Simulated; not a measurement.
# RbNb2P3: one candidate of a structure search, part 2 of 3

The task: take a trial cell of RbNb2P3 to zero force and stress.

DFT PBE, scalar-relativistic, plane waves, PAW. Earlier steps stand in the parts before.

### Step 3. Rough relaxation on the coarse mesh

input.yaml reads:

```yaml
crystal:
  lattice:
    - [6.36438812, 0.0, 0.0]
    - [-3.18219406, 5.51172179, 0.0]
    - [0.0, 0.0, 3.68366285]
  atoms:
    - { symbol: Rb, position: [0.0, 0.0, 0.0] }
    - { symbol: Nb, position: [0.66666667, 0.33333333, 0.0] }
    - { symbol: Nb, position: [0.33333333, 0.66666667, 0.0] }
    - { symbol: P, position: [0.5, 0.0, 0.5] }
    - { symbol: P, position: [0.0, 0.5, 0.5] }
    - { symbol: P, position: [0.5, 0.5, 0.5] }
basis:
  ecutwfc: 420
kpoints:
  mp_grid: { grid: [3, 3, 6] }
hamiltonian:
  xc: pbe
scf:
  occupations: { method: gaussian, width: 0.1 }
  lower_state_search: "off"
output:
  forces: true
  stress: true
  eigenvalues: true
relax:
  adjacent_minimum: "off"
  f_tol: 0.04
  max_steps: 70
  cell: { stress_tol: 0.4 }
```

On the command line:

```
dft run input.yaml --threads 1 --pin off --max-ram 2048MiB --backend cpu --events-out ev --progress --plain --runs-dir out
```

Standard output:

```text
Warning: RAYON_NUM_THREADS=1 ignored (pool sized by the plan → 1); use --threads N
Engine: dft, x86_64-unknown-linux-gnu
Pseudopotentials: kind: paw
Pseudopotential: Rb, paw, valence charge 9, recommended cutoff 420 eV (normal), Rb.paw
Pseudopotential: Nb, paw, valence charge 13, recommended cutoff 420 eV (normal), Nb.paw
Pseudopotential: P, paw, valence charge 5, recommended cutoff 420 eV (normal), P.paw
Functional definition: PBE
  parameter kappa = 0.804
  parameter beta = 0.06672455060314922
  exchange = pbe_x(kappa = kappa, mu = beta*pi^2/3)
  correlation = pbe_c(beta = beta)
Crystal: 6 atoms, lattice volume = 129.218 Å³
Basis set: ecut = 420 eV, 2569 PW (Γ), exchange–correlation on 90×90×50 points (8 copies of the dense FFT grid, shifted against one another)
Bands: 31, of which v1, the nominal top of the filled ones, is band 25 counted from 1 (24 counted from 0)
Symmetry: 24 space group operations
Space group: P6/mmm (ITA 191), of the structure as read, at distance tolerance 5.1e-5 Å
k-points: 12 of 54
Non-local potential: Rb, projectors of the file, l = 0: 3, l = 1: 2, l = 2: 2
Non-local potential: Nb, projectors of the file, l = 0: 3, l = 1: 2, l = 2: 2, l = 3: 1
Non-local potential: P, projectors of the file, l = 0: 2, l = 1: 2, l = 2: 2
PAW form: soft (Blöchl's): semilocal exchange-correlation on the pseudo side does not see the compensation charge
PAW one-centre angular grid: Rb, 110 points (default); XC on 64 Gauss nodes
PAW one-centre angular grid: Nb, 590 points (default); XC on 64 Gauss nodes
PAW one-centre angular grid: P, 110 points (default); XC on 64 Gauss nodes
Initial density: superposition of atomic densities (neutral atoms: chi_scale 0, normalization atom), corrected by the library's trained network
Initial wavefunctions: pseudopotential atomic-orbital guess
Functional: x = pbe(κ = 0.804, μ = 0.2195149727645171), c = pbe(β = 0.06672455060314922)
SCF iter   1: F=—  HF=-14640.654298 eV  |F-HF|=—  |Δ(HF+E_count)|=         —  Δρ=4.94e-3  dr2=3.35e-2  ethr=1.77e-3  ⟨swp⟩=8.7  Hψ=1932  notcnv=0
preconditioner: auto → Resta (q_TF=auto, 2.329 Å⁻¹)  ε∞=7.9  [insulator: Δε(μ)=0.119 eV  Ē_g=7.059 eV  σ=0.100 eV  W_gap=0.60  n_scr=32 (ndim 8)  ℏωp=18.5 eV  f_vac=0.000  D(μ)=4.49/eV (n_scr^D=32)  ε∞_Penn≈7.9]
SCF iter   2: F=—  HF=-14640.652843 eV  |F-HF|=—  |Δ(HF+E_count)|=   1.46e-3  Δρ=2.76e-3  dr2=1.06e-2  ethr=6.69e-5  ⟨swp⟩=1.9  Hψ=500  notcnv=0
SCF iter   3: F=—  HF=-14640.653397 eV  |F-HF|=—  |Δ(HF+E_count)|=   5.54e-4  Δρ=4.32e-4  dr2=4.31e-4  ethr=2.13e-5  ⟨swp⟩=2.7  Hψ=540  notcnv=0
SCF iter   4: F=—  HF=-14640.653347 eV  |F-HF|=—  |Δ(HF+E_count)|=   4.92e-5  Δρ=1.28e-4  dr2=6.05e-5  ethr=8.63e-7  ⟨swp⟩=2.2  Hψ=590  notcnv=0
SCF iter   5: F=—  HF=-14640.653400 eV  |F-HF|=—  |Δ(HF+E_count)|=   5.31e-5  Δρ=5.98e-5  dr2=8.80e-6  ethr=1.21e-7  ⟨swp⟩=2.0  Hψ=536  notcnv=0
SCF iter   6: F=—  HF=-14640.653401 eV  |F-HF|=—  |Δ(HF+E_count)|=   6.50e-7  Δρ=1.20e-5  dr2=2.22e-7  ethr=1.76e-8  ⟨swp⟩=2.0  Hψ=549  notcnv=0
SCF iter   7: F=-14640.653401 eV  HF=-14640.653401 eV  |F-HF|=6.25e-9  |Δ(HF+E_count)|=   2.54e-7  Δρ=2.75e-6  dr2=1.17e-8  ethr=2.00e-10  ⟨swp⟩=10.4  Hψ=1964  notcnv=0
SCF 1 converged in 7 iterations: F = -14640.653401 eV  dr2 = 1.17e-8
relax step   1: F+E_penalty+E_count = -14640.65340138 eV  Δ(F+E_penalty+E_count) = +0.000e0 eV  max|allowed force component| = 5.011e-17 eV/Å  Δτ_max = 0.0000 Å  P = -5.390 GPa  Ω = 129.218 Å³  (7 SCF iters, dr2 threshold 1.00e-7 eV, accepted)
Crystal: 6 atoms, lattice volume = 124.145 Å³
Basis set: ecut = 420 eV, 2423 PW (Γ), exchange–correlation on 90×90×50 points (8 copies of the dense FFT grid, shifted against one another)
Initial density: handed on by an earlier stage of this run
Initial wavefunctions: those handed on with the density
iter 1 solved again at ethr=6.58e-5 eV; its pass at ethr=3.10e-3 eV (dr2=3.29e-2 eV) is discarded
SCF iter   1: F=—  HF=-14641.084703 eV  |F-HF|=—  |Δ(HF+E_count)|=         —  Δρ=5.22e-3  dr2=3.38e-2  ethr=6.58e-5  ⟨swp⟩=1.8  Hψ=2286  notcnv=0
preconditioner: auto → Kerker (q_TF=auto, 2.345 Å⁻¹)  [metal: Δε(μ)=0.024 eV  Ē_g=7.291 eV  σ=0.100 eV  W_gap=0.13  n_scr=32 (ndim 8)  ℏωp=18.9 eV  f_vac=0.000  D(μ)=6.54/eV (n_scr^D=68)]
SCF iter   2: F=—  HF=-14641.079876 eV  |F-HF|=—  |Δ(HF+E_count)|=   4.83e-3  Δρ=3.07e-3  dr2=1.21e-2  ethr=6.58e-5  ⟨swp⟩=1.4  Hψ=380  notcnv=0
SCF iter   3: F=—  HF=-14641.077205 eV  |F-HF|=—  |Δ(HF+E_count)|=   2.67e-3  Δρ=4.36e-4  dr2=7.54e-4  ethr=2.42e-5  ⟨swp⟩=2.2  Hψ=526  notcnv=0
SCF iter   4: F=—  HF=-14641.077029 eV  |F-HF|=—  |Δ(HF+E_count)|=   1.76e-4  Δρ=1.93e-4  dr2=2.00e-4  ethr=1.51e-6  ⟨swp⟩=2.3  Hψ=484  notcnv=0
SCF iter   5: F=—  HF=-14641.076997 eV  |F-HF|=—  |Δ(HF+E_count)|=   3.15e-5  Δρ=7.84e-5  dr2=2.23e-5  ethr=4.01e-7  ⟨swp⟩=2.1  Hψ=538  notcnv=0
SCF iter   6: F=—  HF=-14641.076992 eV  |F-HF|=—  |Δ(HF+E_count)|=   5.50e-6  Δρ=2.87e-5  dr2=2.18e-6  ethr=4.46e-8  ⟨swp⟩=2.0  Hψ=564  notcnv=0
SCF iter   7: F=-14641.076992 eV  HF=-14641.076992 eV  |F-HF|=3.57e-8  |Δ(HF+E_count)|=   1.99e-7  Δρ=7.41e-6  dr2=9.73e-8  ethr=1.20e-9  ⟨swp⟩=8.4  Hψ=1815  notcnv=0
SCF 2 converged in 7 iterations: F = -14641.076992 eV  dr2 = 9.73e-8
relax step   2: F+E_penalty+E_count = -14641.07699214 eV  Δ(F+E_penalty+E_count) = -4.236e-1 eV  max|allowed force component| = 4.009e-17 eV/Å  Δτ_max = 0.0000 Å  P = -0.272 GPa  Ω = 124.145 Å³  energy of the carried Pulay correction = +4.907e-4 eV  (7 SCF iters, dr2 threshold 6.00e-7 eV, accepted)
Crystal: 6 atoms, lattice volume = 124.915 Å³
Basis set: ecut = 420 eV, 2459 PW (Γ), exchange–correlation on 90×90×50 points (8 copies of the dense FFT grid, shifted against one another)
iter 1 solved again at ethr=1.12e-4 eV; its pass at ethr=3.10e-3 eV (dr2=5.59e-2 eV) is discarded
SCF iter   1: F=—  HF=-14641.381964 eV  |F-HF|=—  |Δ(HF+E_count)|=         —  Δρ=6.36e-3  dr2=5.61e-2  ethr=1.12e-4  ⟨swp⟩=1.5  Hψ=2311  notcnv=0
preconditioner: auto → Kerker (q_TF=auto, 2.342 Å⁻¹)  [metal: Δε(μ)=0.030 eV  Ē_g=7.412 eV  σ=0.100 eV  W_gap=0.17  n_scr=32 (ndim 8)  ℏωp=18.8 eV  f_vac=0.000  D(μ)=5.51/eV (n_scr^D=44)]
SCF iter   2: F=—  HF=-14641.374929 eV  |F-HF|=—  |Δ(HF+E_count)|=   7.04e-3  Δρ=3.71e-3  dr2=1.98e-2  ethr=1.12e-4  ⟨swp⟩=1.0  Hψ=372  notcnv=0
SCF iter   3: F=—  HF=-14641.370912 eV  |F-HF|=—  |Δ(HF+E_count)|=   4.02e-3  Δρ=5.08e-4  dr2=7.93e-4  ethr=3.95e-5  ⟨swp⟩=2.0  Hψ=520  notcnv=0
SCF iter   4: F=—  HF=-14641.370764 eV  |F-HF|=—  |Δ(HF+E_count)|=   1.48e-4  Δρ=1.79e-4  dr2=1.64e-4  ethr=1.59e-6  ⟨swp⟩=2.2  Hψ=480  notcnv=0
SCF iter   5: F=—  HF=-14641.370745 eV  |F-HF|=—  |Δ(HF+E_count)|=   1.87e-5  Δρ=7.29e-5  dr2=2.25e-5  ethr=3.29e-7  ⟨swp⟩=2.0  Hψ=549  notcnv=0
SCF iter   6: F=—  HF=-14641.370738 eV  |F-HF|=—  |Δ(HF+E_count)|=   7.62e-6  Δρ=3.37e-5  dr2=3.74e-6  ethr=4.51e-8  ⟨swp⟩=2.0  Hψ=544  notcnv=0
SCF iter   7: F=-14641.370737 eV  HF=-14641.370737 eV  |F-HF|=5.40e-9  |Δ(HF+E_count)|=   5.43e-7  Δρ=1.08e-5  dr2=2.82e-7  ethr=1.20e-9  ⟨swp⟩=6.5  Hψ=1864  notcnv=0
SCF 3 converged in 7 iterations: F = -14641.370737 eV  dr2 = 2.82e-7
relax step   3: F+E_penalty+E_count = -14641.37073714 eV  Δ(F+E_penalty+E_count) = -2.937e-1 eV  max|allowed force component| = 1.241e-16 eV/Å  Δτ_max = 0.0000 Å  P = +1.221 GPa  Ω = 124.915 Å³  energy of the carried Pulay correction = +4.279e-4 eV  (7 SCF iters, dr2 threshold 6.00e-7 eV, accepted)
Crystal: 6 atoms, lattice volume = 128.389 Å³
Basis set: ecut = 420 eV, 2543 PW (Γ), exchange–correlation on 90×90×50 points (8 copies of the dense FFT grid, shifted against one another)
iter 1 solved again at ethr=1.70e-4 eV; its pass at ethr=3.10e-3 eV (dr2=8.52e-2 eV) is discarded
SCF iter   1: F=—  HF=-14641.532857 eV  |F-HF|=—  |Δ(HF+E_count)|=         —  Δρ=9.09e-3  dr2=8.63e-2  ethr=1.70e-4  ⟨swp⟩=1.4  Hψ=2296  notcnv=0
preconditioner: auto → Kerker (q_TF=auto, 2.331 Å⁻¹)  [metal: Δε(μ)=0.068 eV  Ē_g=7.495 eV  σ=0.100 eV  W_gap=0.34  n_scr=32 (ndim 8)  ℏωp=18.5 eV  f_vac=0.000  D(μ)=3.24/eV (n_scr^D=20)]
SCF iter   2: F=—  HF=-14641.523509 eV  |F-HF|=—  |Δ(HF+E_count)|=   9.35e-3  Δρ=5.22e-3  dr2=2.91e-2  ethr=1.70e-4  ⟨swp⟩=1.3  Hψ=387  notcnv=0
SCF iter   3: F=—  HF=-14641.518859 eV  |F-HF|=—  |Δ(HF+E_count)|=   4.65e-3  Δρ=4.53e-4  dr2=2.98e-4  ethr=5.81e-5  ⟨swp⟩=2.0  Hψ=513  notcnv=0
SCF iter   4: F=—  HF=-14641.518920 eV  |F-HF|=—  |Δ(HF+E_count)|=   6.08e-5  Δρ=1.43e-4  dr2=3.29e-5  ethr=5.96e-7  ⟨swp⟩=2.1  Hψ=579  notcnv=0
SCF iter   5: F=—  HF=-14641.518928 eV  |F-HF|=—  |Δ(HF+E_count)|=   8.36e-6  Δρ=3.72e-5  dr2=3.29e-6  ethr=6.58e-8  ⟨swp⟩=2.2  Hψ=543  notcnv=0
SCF iter   6: F=-14641.518929 eV  HF=-14641.518929 eV  |F-HF|=1.93e-7  |Δ(HF+E_count)|=   6.73e-7  Δρ=1.23e-5  dr2=4.58e-7  ethr=1.20e-9  ⟨swp⟩=8.1  Hψ=1771  notcnv=0
SCF 4 converged in 6 iterations: F = -14641.518929 eV  dr2 = 4.58e-7
relax step   4: F+E_penalty+E_count = -14641.51892896 eV  Δ(F+E_penalty+E_count) = -1.482e-1 eV  max|allowed force component| = 1.156e-16 eV/Å  Δτ_max = 0.0000 Å  P = +0.198 GPa  Ω = 128.389 Å³  energy of the carried Pulay correction = +1.112e-4 eV  (6 SCF iters, dr2 threshold 6.00e-7 eV, accepted)
Crystal: 6 atoms, lattice volume = 128.086 Å³
Basis set: ecut = 420 eV, 2519 PW (Γ), exchange–correlation on 90×90×50 points (8 copies of the dense FFT grid, shifted against one another)
iter 1 solved again at ethr=3.50e-5 eV; its pass at ethr=3.10e-3 eV (dr2=1.75e-2 eV) is discarded
SCF iter   1: F=—  HF=-14641.530579 eV  |F-HF|=—  |Δ(HF+E_count)|=         —  Δρ=2.77e-3  dr2=1.61e-2  ethr=3.50e-5  ⟨swp⟩=2.0  Hψ=2206  notcnv=0
preconditioner: auto → Kerker (q_TF=auto, 2.332 Å⁻¹)  [metal: Δε(μ)=0.075 eV  Ē_g=7.497 eV  σ=0.100 eV  W_gap=0.40  n_scr=32 (ndim 8)  ℏωp=18.6 eV  f_vac=0.000  D(μ)=2.24/eV (n_scr^D=6)]
SCF iter   2: F=—  HF=-14641.528108 eV  |F-HF|=—  |Δ(HF+E_count)|=   2.47e-3  Δρ=1.52e-3  dr2=5.12e-3  ethr=3.21e-5  ⟨swp⟩=1.4  Hψ=393  notcnv=0
SCF iter   3: F=—  HF=-14641.526932 eV  |F-HF|=—  |Δ(HF+E_count)|=   1.18e-3  Δρ=2.05e-4  dr2=1.17e-4  ethr=1.02e-5  ⟨swp⟩=2.0  Hψ=503  notcnv=0
SCF iter   4: F=—  HF=-14641.526958 eV  |F-HF|=—  |Δ(HF+E_count)|=   2.61e-5  Δρ=6.74e-5  dr2=2.62e-5  ethr=2.33e-7  ⟨swp⟩=2.2  Hψ=571  notcnv=0
SCF iter   5: F=—  HF=-14641.526952 eV  |F-HF|=—  |Δ(HF+E_count)|=   6.49e-6  Δρ=3.20e-5  dr2=3.88e-6  ethr=5.24e-8  ⟨swp⟩=2.0  Hψ=518  notcnv=0
SCF iter   6: F=—  HF=-14641.526950 eV  |F-HF|=—  |Δ(HF+E_count)|=   1.13e-6  Δρ=1.23e-5  dr2=7.11e-7  ethr=1.20e-9  ⟨swp⟩=8.1  Hψ=1676  notcnv=0
SCF iter   7: F=-14641.526950 eV  HF=-14641.526950 eV  |F-HF|=7.83e-9  |Δ(HF+E_count)|=   1.88e-7  Δρ=4.23e-6  dr2=4.02e-8  ethr=1.20e-9  ⟨swp⟩=5.0  Hψ=1193  notcnv=0
SCF 5 converged in 7 iterations: F = -14641.526950 eV  dr2 = 4.02e-8
relax step   5: F+E_penalty+E_count = -14641.52695021 eV  Δ(F+E_penalty+E_count) = -8.021e-3 eV  max|allowed force component| = 1.218e-16 eV/Å  Δτ_max = 0.0000 Å  P = -0.081 GPa  Ω = 128.086 Å³  energy of the carried Pulay correction = +1.358e-4 eV  (7 SCF iters, dr2 threshold 6.00e-7 eV, accepted)
Crystal: 6 atoms, lattice volume = 128.234 Å³
iter 1 solved again at ethr=4.75e-6 eV; its pass at ethr=3.10e-3 eV (dr2=2.38e-3 eV) is discarded
SCF iter   1: F=—  HF=-14641.530518 eV  |F-HF|=—  |Δ(HF+E_count)|=         —  Δρ=1.08e-3  dr2=2.49e-3  ethr=4.75e-6  ⟨swp⟩=2.6  Hψ=2147  notcnv=0
preconditioner: auto → Kerker (q_TF=auto, 2.332 Å⁻¹)  [metal: Δε(μ)=0.044 eV  Ē_g=7.488 eV  σ=0.100 eV  W_gap=0.24  n_scr=32 (ndim 8)  ℏωp=18.5 eV  f_vac=0.000  D(μ)=2.55/eV (n_scr^D=12)]
SCF iter   2: F=—  HF=-14641.530128 eV  |F-HF|=—  |Δ(HF+E_count)|=   3.90e-4  Δρ=5.79e-4  dr2=7.77e-4  ethr=4.75e-6  ⟨swp⟩=1.3  Hψ=389  notcnv=0
SCF iter   3: F=—  HF=-14641.529942 eV  |F-HF|=—  |Δ(HF+E_count)|=   1.86e-4  Δρ=8.11e-5  dr2=2.31e-5  ethr=1.55e-6  ⟨swp⟩=2.0  Hψ=500  notcnv=0
SCF iter   4: F=—  HF=-14641.529957 eV  |F-HF|=—  |Δ(HF+E_count)|=   1.53e-5  Δρ=2.84e-5  dr2=4.15e-6  ethr=4.62e-8  ⟨swp⟩=2.1  Hψ=573  notcnv=0
SCF iter   5: F=—  HF=-14641.529956 eV  |F-HF|=—  |Δ(HF+E_count)|=   1.12e-6  Δρ=1.06e-5  dr2=6.14e-7  ethr=8.31e-9  ⟨swp⟩=2.2  Hψ=528  notcnv=0
SCF iter   6: F=-14641.529955 eV  HF=-14641.529956 eV  |F-HF|=4.98e-8  |Δ(HF+E_count)|=   2.10e-7  Δρ=4.97e-6  dr2=1.01e-7  ethr=1.20e-9  ⟨swp⟩=6.7  Hψ=1427  notcnv=0
SCF 6 converged in 6 iterations: F = -14641.529955 eV  dr2 = 1.01e-7
relax step   6: F+E_penalty+E_count = -14641.52995548 eV  Δ(F+E_penalty+E_count) = -3.005e-3 eV  max|allowed force component| = 2.313e-17 eV/Å  Δτ_max = 0.0000 Å  P = +0.024 GPa  Ω = 128.234 Å³  energy of the carried Pulay correction = +1.235e-4 eV  (6 SCF iters, dr2 threshold 6.00e-7 eV, accepted)
Basis set: ecut = 420 eV, 2519 PW (Γ), exchange–correlation on 96×96×48 points (8 copies of the dense FFT grid, shifted against one another)
Initial wavefunctions: pseudopotential atomic-orbital guess (no wavefunctions were taken with the density)
iter 1 solved again at ethr=3.40e-8 eV; its pass at ethr=3.10e-3 eV (dr2=1.70e-5 eV) is discarded
SCF iter   1: F=—  HF=-14641.532734 eV  |F-HF|=—  |Δ(HF+E_count)|=         —  Δρ=1.57e-4  dr2=3.24e-6  ethr=3.40e-8  ⟨swp⟩=5.4  Hψ=3286  notcnv=0
preconditioner: auto → Kerker (q_TF=auto, 2.332 Å⁻¹)  [metal: Δε(μ)=0.053 eV  Ē_g=7.496 eV  σ=0.100 eV  W_gap=0.29  n_scr=32 (ndim 8)  ℏωp=18.5 eV  f_vac=0.000  D(μ)=2.53/eV (n_scr^D=12)]
SCF iter   2: F=—  HF=-14641.532722 eV  |F-HF|=—  |Δ(HF+E_count)|=   1.19e-5  Δρ=8.31e-5  dr2=9.39e-7  ethr=6.48e-9  ⟨swp⟩=2.0  Hψ=585  notcnv=0
SCF iter   3: F=—  HF=-14641.532732 eV  |F-HF|=—  |Δ(HF+E_count)|=   1.01e-5  Δρ=3.61e-6  dr2=2.80e-8  ethr=1.88e-9  ⟨swp⟩=2.1  Hψ=631  notcnv=0
SCF iter   4: F=—  HF=-14641.532732 eV  |F-HF|=—  |Δ(HF+E_count)|=   4.68e-9  Δρ=1.24e-6  dr2=9.19e-9  ethr=5.61e-11  ⟨swp⟩=2.0  Hψ=534  notcnv=0
iter 5 did not close the SCF: its close was put off for the readings that it lacked (scf_convergence_deferred on its scf_iter line)
SCF iter   5: F=-14641.532732 eV  HF=-14641.532732 eV  |F-HF|=9.71e-10  |Δ(HF+E_count)|=   2.17e-9  Δρ=4.71e-7  dr2=1.33e-9  ethr=1.84e-11  ⟨swp⟩=2.0  Hψ=553  notcnv=0
SCF iter   6: F=-14641.532732 eV  HF=-14641.532732 eV  |F-HF|=3.09e-11  |Δ(HF+E_count)|=  4.64e-10  Δρ=1.43e-7  dr2=6.59e-11  ethr=2.66e-12  ⟨swp⟩=4.5  Hψ=1561  notcnv=0
SCF 7 converged in 6 iterations: F = -14641.532732 eV  dr2 = 6.59e-11
relax step   7: F+E_penalty+E_count = -14641.53273232 eV  Δ(F+E_penalty+E_count) = -2.777e-3 eV  max|allowed force component| = 4.009e-17 eV/Å  Δτ_max = 0.0000 Å  P = +0.063 GPa  Ω = 128.234 Å³  stress off target by 1.70e-1 GPa  SCF on the basis re-selected at this cell (its energy is not comparable with the rows above)  (6 SCF iters)
basis re-selected at this cell: Δ(F+E_penalty+E_count) = -2.777e-3 eV, ΔP = +0.040 GPa vs the last step (what re-selecting the basis moved, of the pressure what is left beyond the Pulay correction that the steps carried, after the strain that the cell walked since its last selection, with what the two solves' SCF thresholds leave and, on support functions, any second-order correction that the steps lacked; it is no measure of the basis error at this ecutwfc). The dense FFT grid was sized anew with the basis: this SCF ran on 48×48×24 points, the steps before it on 45×45×25, so part of this shift can come from that change (see relax.cell in the input reference). This SCF's stress stands 1.70e-1 GPa from its target on what of the cell is left free (relax.cell.stress_tol is 4.00e-1 GPa) and its largest allowed force component is 4.01e-17 eV/Å (relax.f_tol is 4.00e-2 eV/Å): within both
SCF converged after 6 iterations
Free energy (F): -14641.532732 eV
Harris-Foulkes:  -14641.532732 eV  (|F-HF|=3.09e-11)
Internal energy: -14641.520059 eV  (E = F + TS)
E sigma→0 (E₀):  -14641.526396 eV
Entropy (-TS):   -0.012673 eV (-2.112 meV/atom)
Fermi energy:    10.543080 eV
--- Per-component energies (eV) ---
  E_band       = -327.539416
  E_kinetic    = 1194.634916
  E_local      = -3016.198388  (includes V_loc(G=0)·N_el)
  E_nonlocal   = 514.318546
  E_hartree    = 1000.342864
  E_xc         = -667.435399
  E_vxc        = -746.941860  (∫ρ·V_xc dr)
  E_paw        = -10472.691223  (= ΣΔE_a)
  E_vpaw       = -274.038248  (= ΣTr[D̂ρ^β])
  E_aug_tail   = 0.000025  (compensation charges beyond the density's cutoff)
  E_ewald      = -3194.491400
  E_smearing   = -0.012673  (= −TS)
  E_closure    = 0.000000  (closes the sum)
  Σ components = -14641.532732   (vs F -14641.532732, Δ=0.00e0)
--- Forces (eV/Å), atoms counted from 1 ---
  atom   1  Rb     0.00000000    -0.00000000     0.00000000
  atom   2  Nb     0.00000000     0.00000000     0.00000000
  atom   3  Nb    -0.00000000    -0.00000000     0.00000000
  atom   4  P      0.00000000     0.00000000     0.00000000
  atom   5  P      0.00000000     0.00000000     0.00000000
  atom   6  P     -0.00000000     0.00000000     0.00000000
  max |Σ_I F_I| component: 9.25e-18 eV/Å
--- Stress (GPa, compression-positive) ---
        0.010054       0.000000       0.000000
        0.000000       0.010054       0.000000
        0.000000       0.000000       0.169944
  P = ⅓ Tr σ = 0.0634 GPa (0.634 kbar)
--- Band table (eV; the first three rows and the last of 12) ---
  k-point 0: bands = ["-44.9259", "-44.9226", "-21.0603", "-21.0603", "-21.0133", "-21.0133", "-20.9181", "-20.9118", "-17.4970", "-1.6896", "-1.6131", "-1.6131", "-0.6252", "0.0858", "0.0858", "3.8390", "6.4558", "6.4558", "7.5260", "8.6059", "8.6059", "8.7084", "8.7084", "9.9728", "10.0023", "10.0023", "10.5572", "10.7561", "10.7561", "11.2355", "12.2742"]
  k-point 1: bands = ["-44.9177", "-44.9146", "-21.0454", "-21.0454", "-21.0232", "-21.0132", "-21.0010", "-21.0010", "-17.4273", "-1.5235", "-1.5235", "-1.4193", "-1.0835", "0.1955", "0.1955", "4.4596", "6.4127", "6.4127", "7.4422", "7.5661", "7.5661", "8.0194", "8.0194", "10.2273", "10.4230", "10.7487", "10.7487", "10.8470", "11.8081", "11.8081", "13.1089"]
  k-point 2: bands = ["-44.9012", "-44.8985", "-21.2279", "-21.2111", "-21.0152", "-21.0152", "-20.9762", "-20.9762", "-17.2827", "-2.2911", "-1.3353", "-1.3353", "-0.2110", "0.4298", "0.4298", "5.8016", "5.8217", "5.8217", "5.9332", "6.3606", "6.3606", "8.3177", "8.3177", "10.8519", "11.3742", "11.3742", "11.4640", "11.6566", "11.6824", "11.6824", "12.6532"]
  k-point 11: bands = ["-44.8917", "-44.8917", "-21.3177", "-21.3177", "-21.0027", "-20.9819", "-20.9819", "-20.9611", "-17.2073", "-2.7344", "-1.2433", "-1.2433", "0.5106", "0.5106", "0.5297", "5.2689", "5.2689", "5.8915", "6.0484", "6.2227", "6.2227", "8.3710", "9.7717", "9.7717", "10.1802", "10.5040", "10.5040", "10.9525", "13.1022", "13.1022", "13.1117"]
--- Relaxed structure (6 steps of the walk, 6 accepted, 1 SCFs on fresh bases) ---
  F+E_penalty+E_count = -14641.53273232 eV   max|allowed force component| = 4.009e-17 eV/Å   (the final SCF, on the basis selected at the relaxed cell)
  cell:  # Å, volume = 128.2335 Å³
    - [6.823132428310211, 3.492251463542853e-33, 0.0]
    - [-3.4115662141551053, 5.9090060163020475, 0.0]
    - [0.0, 0.0, 3.180558477434096]
  atoms:
    - { symbol: Rb, position: [-6.924718313837914e-35, 1.0919511732849763e-35, 0.0] }
    - { symbol: Nb, position: [0.6666666666666667, 0.33333333333333337, 0.0] }
    - { symbol: Nb, position: [0.33333333333333337, 0.6666666666666667, 0.0] }
    - { symbol: P, position: [0.5000000000000001, -5.750942845967538e-35, 0.5] }
    - { symbol: P, position: [-5.551115123125783e-17, 0.5, 0.5] }
    - { symbol: P, position: [0.5, 0.5, 0.5] }
```

Wall time 15 s (1 thread of Intel Xeon 6975P-C (Granite Rapids), shared host); peak memory 0.54 GiB.

Step by step:

| step | E - E(step 1) (eV/cell) | largest force component (eV/Å) | pressure (GPa) | volume (Å³) |
| --- | --- | --- | --- | --- |
| 1 | 0.0000 | 0.0000 | -5.39 | 129.22 |
| 2 | -0.4236 | 0.0000 | -0.27 | 124.14 |
| 3 | -0.7173 | 0.0000 | 1.22 | 124.92 |
| 4 | -0.8655 | 0.0000 | 0.20 | 128.39 |
| 5 | -0.8735 | 0.0000 | -0.08 | 128.09 |
| 6 | -0.8766 | 0.0000 | 0.02 | 128.23 |
| 7 | -0.8793 | 0.0000 | 0.06 | 128.23 |

Step 1 is the start. Step 7 repeats the geometry before it on a plane-wave basis chosen anew for that cell, so its energy need not be comparable with the rows above.

|  | before | after | change |
| --- | --- | --- | --- |
| a (Å) | 6.364 | 6.823 | +7.2 % |
| b (Å) | 6.364 | 6.823 | +7.2 % |
| c (Å) | 3.684 | 3.181 | -13.7 % |
| volume (Å³/atom) | 21.54 | 21.37 | -0.8 % |
| shortest distance (Å) | 2.601 | 2.532 | -2.7 % |
| space group (0.01 Å) | P6/mmm | P6/mmm | same |

Forces and stress were held to the start's 24 operations: a distortion of lower symmetry was not tested.

(Part 2 of 3 ends here.)
